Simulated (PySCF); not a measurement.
# CsNa (NaCs) at PBE0/def2-TZVPPD (core potential)

Aim: the energy change on altering one bond length of CsNa (NaCs) at PBE0/def2-TZVPPD (core potential), from 2 runs. The job is set up through a Python script.

Program for the calculation: PySCF 2.14.0.

3 further runs of the same task are left out: 3 set aside as unsound or not needed.

## Step 1: The system as given

CsNa has 2 atoms, charge 0, and is taken as a singlet. As SMILES, `[Na][Cs]`. The shape comes from GFN2-xTB, which is rough for such elements, and wasn't checked as a minimum.

Bond lengths: Na1–Cs2 3.386 Å.

## Step 2: A single-point energy at PBE0/def2-TZVPPD (core potential)

Contents of run.py:

```python
# NaCs
from pyscf import gto, dft

mol = gto.Mole()
mol.atom = [
    ('Na', (0.000000, 0.000000, 0.000000)),
    ('Cs', (0.000000, 0.000000, 3.386320)),
]
mol.ecp = {'Cs': 'def2-svp'}
mol.spin = 0
mol.max_memory = 1860
mol.verbose = 4
mol.basis = 'def2-tzvppd'
mol.build()

calc0 = dft.RKS(mol)
calc0.xc = 'pbe0'
calc0.conv_tol = 1e-10
calc0.grids.level = 5
calc0.kernel()
if not calc0.converged:
    calc0 = calc0.newton().run(calc0.mo_coeff, calc0.mo_occ)

e_final = calc0.e_tot
print('E(%s) = %.9f' % ('PBE0', e_final))
```

On the command line:

```
$ OMP_NUM_THREADS=1 python run.py
```

Log:

```text
PySCF version 2.14.0

[INPUT] num. atoms = 2
[INPUT] num. electrons = 20
[INPUT] charge = 0
[INPUT] spin (= nelec alpha-beta = 2S) = 0
[INPUT] symmetry False subgroup None
[INPUT] Mole.unit = angstrom
[INPUT] Symbol           X                Y                Z      unit          X                Y                Z       unit  Magmom
[INPUT]  1 Na     0.000000000000   0.000000000000   0.000000000000 AA    0.000000000000   0.000000000000   0.000000000000 Bohr   0.0
[INPUT]  2 Cs     0.000000000000   0.000000000000   3.386320000000 AA    0.000000000000   0.000000000000   6.399217370137 Bohr   0.0

nuclear repulsion = 15.4706418416098
number of shells = 26
number of NR pGTOs = 106
number of NR cGTOs = 74
basis = def2-tzvppd
ecp = {'Cs': 'def2-svp'}

******** <class 'pyscf.dft.rks.RKS'> ********
method = RKS
initial guess = minao
damping factor = 0
level_shift factor = 0
DIIS = <class 'pyscf.scf.diis.CDIIS'>
diis_start_cycle = 1
diis_space = 8
diis_damp = 0
SCF conv_tol = 1e-10
SCF conv_tol_grad = None
SCF max_cycles = 50
direct_scf = True
direct_scf_tol = 1e-13
XC library pyscf.dft.libxc version 7.0.0
    S. Lehtola, C. Steigemann, M. J.T. Oliveira, and M. A.L. Marques.,  SoftwareX 7, 1–5 (2018)
XC functionals = pbe0
radial grids:
    Treutler-Ahlrichs [JCP 102, 346 (1995); DOI:10.1063/1.469408] (M4) radial grids

becke partition: Becke, JCP 88, 2547 (1988); DOI:10.1063/1.454033
pruning grids: <function nwchem_prune>
grids dens level: 5
symmetrized grids: False
atomic radii adjust function: <function treutler_atomic_radii_adjust>
small_rho_cutoff = 0
Set gradient conv threshold to 1e-05
Initial guess from minao.
tot grids = 91056
init E= -179.042604230273
  HOMO = -0.234584681688577  LUMO = -0.164323955459883  gap/eV = 1.91189
cycle= 1 E= -182.286328743799  delta_E= -3.24  |g|= 0.289  |ddm|= 2.83
  HOMO = -0.0905636385568336  LUMO = -0.0251508179596891  gap/eV = 1.77997
cycle= 2 E= -182.317926752191  delta_E= -0.0316  |g|= 0.181  |ddm|= 2.35
  HOMO = -0.108178337233159  LUMO = -0.0375972098318549  gap/eV = 1.92061
cycle= 3 E= -182.332111917836  delta_E= -0.0142  |g|= 0.0169  |ddm|= 0.581
  HOMO = -0.112522248835781  LUMO = -0.040410769965149  gap/eV = 1.96225
cycle= 4 E= -182.332218401747  delta_E= -0.000106  |g|= 0.00476  |ddm|= 0.0745
  HOMO = -0.113312871585912  LUMO = -0.0407162538814923  gap/eV = 1.97545
cycle= 5 E= -182.332224038658  delta_E= -5.64e-06  |g|= 0.00141  |ddm|= 0.0274
  HOMO = -0.113222072374644  LUMO = -0.0407977930763614  gap/eV = 1.97077
cycle= 6 E= -182.332225377493  delta_E= -1.34e-06  |g|= 0.00042  |ddm|= 0.00804
  HOMO = -0.113306004635231  LUMO = -0.0408242715054664  gap/eV = 1.97233
cycle= 7 E= -182.332225468591  delta_E= -9.11e-08  |g|= 0.00016  |ddm|= 0.00285
  HOMO = -0.113304077894529  LUMO = -0.040829244722233  gap/eV = 1.97214
cycle= 8 E= -182.332225482472  delta_E= -1.39e-08  |g|= 1.83e-05  |ddm|= 0.00097
  HOMO = -0.113302818110679  LUMO = -0.0408247718353161  gap/eV = 1.97223
cycle= 9 E= -182.332225483004  delta_E= -5.32e-10  |g|= 3.2e-06  |ddm|= 0.000202
  HOMO = -0.11330239952796  LUMO = -0.0408244136610956  gap/eV = 1.97223
cycle= 10 E= -182.332225483022  delta_E= -1.8e-11  |g|= 2.92e-07  |ddm|= 2.59e-05
  HOMO = -0.113302455045499  LUMO = -0.0408244016441758  gap/eV = 1.97223
Extra cycle  E= -182.332225483023  delta_E= -6.54e-13  |g|= 2.06e-07  |ddm|= 7.89e-06
converged SCF energy = -182.332225483023
E(PBE0) = -182.332225483
```

Wall time 6.3 s (1 thread of Arm Neoverse V1, shared host); peak memory 0.33 GiB.

## Step 3: The distorted shape

Contents of calc.py:

```python
from pyscf import gto, dft

system = gto.Mole()
system.atom = [
    ('Na', (0.000000, 0.000000, -1.693180)),
    ('Cs', (0.000000, 0.000000, 3.386320)),
]
system.basis = 'def2-tzvppd'
system.ecp = {'Cs': 'def2-svp'}
system.spin = 0
system.charge = 0
system.verbose = 3
system.max_memory = 1860
system.build()

myscf = dft.RKS(system, xc='pbe0')
myscf.conv_tol = 1e-10
myscf.grids.level = 5
myscf.kernel()
if not myscf.converged:
    myscf = myscf.newton().run(myscf.mo_coeff, myscf.mo_occ)

etot = myscf.e_tot
print('E = %.10f Eh' % etot)
```

On the command line:

```
$ OMP_NUM_THREADS=1 python calc.py
```

Log:

```text
converged SCF energy = -182.327083711609
E = -182.3270837116 Eh
```

Wall time 8.1 s (1 thread of Arm Neoverse V1, shared host); peak memory 0.33 GiB.

## Step 4: What came out

At PBE0/def2-TZVPPD (core potential):

```
                                                           quantity          value
                                          first shape: total energy  -182.33223 Eh
                                         first shape: dipole moment         4.28 D
                                           first shape: HOMO energy       -3.08 eV
                                           first shape: LUMO energy       -1.11 eV
                                         first shape: HOMO–LUMO gap        1.97 eV
                                      distorted shape: total energy  -182.32708 Eh
                                     distorted shape: dipole moment         5.82 D
                                       distorted shape: HOMO energy       -2.80 eV
                                       distorted shape: LUMO energy       -1.51 eV
                                     distorted shape: HOMO–LUMO gap        1.29 eV
energy change with the Na1–Cs2 bond stretched from 3.386 to 5.079 Å       0.140 eV
```

With the Na1–Cs2 bond stretched from 3.386 to 5.079 Å the energy rises by 0.14 eV (13.5 kJ/mol). The first shape isn't relaxed at this level, so the change isn't measured from a minimum. A restricted reference can't describe the breaking bond well at this length.
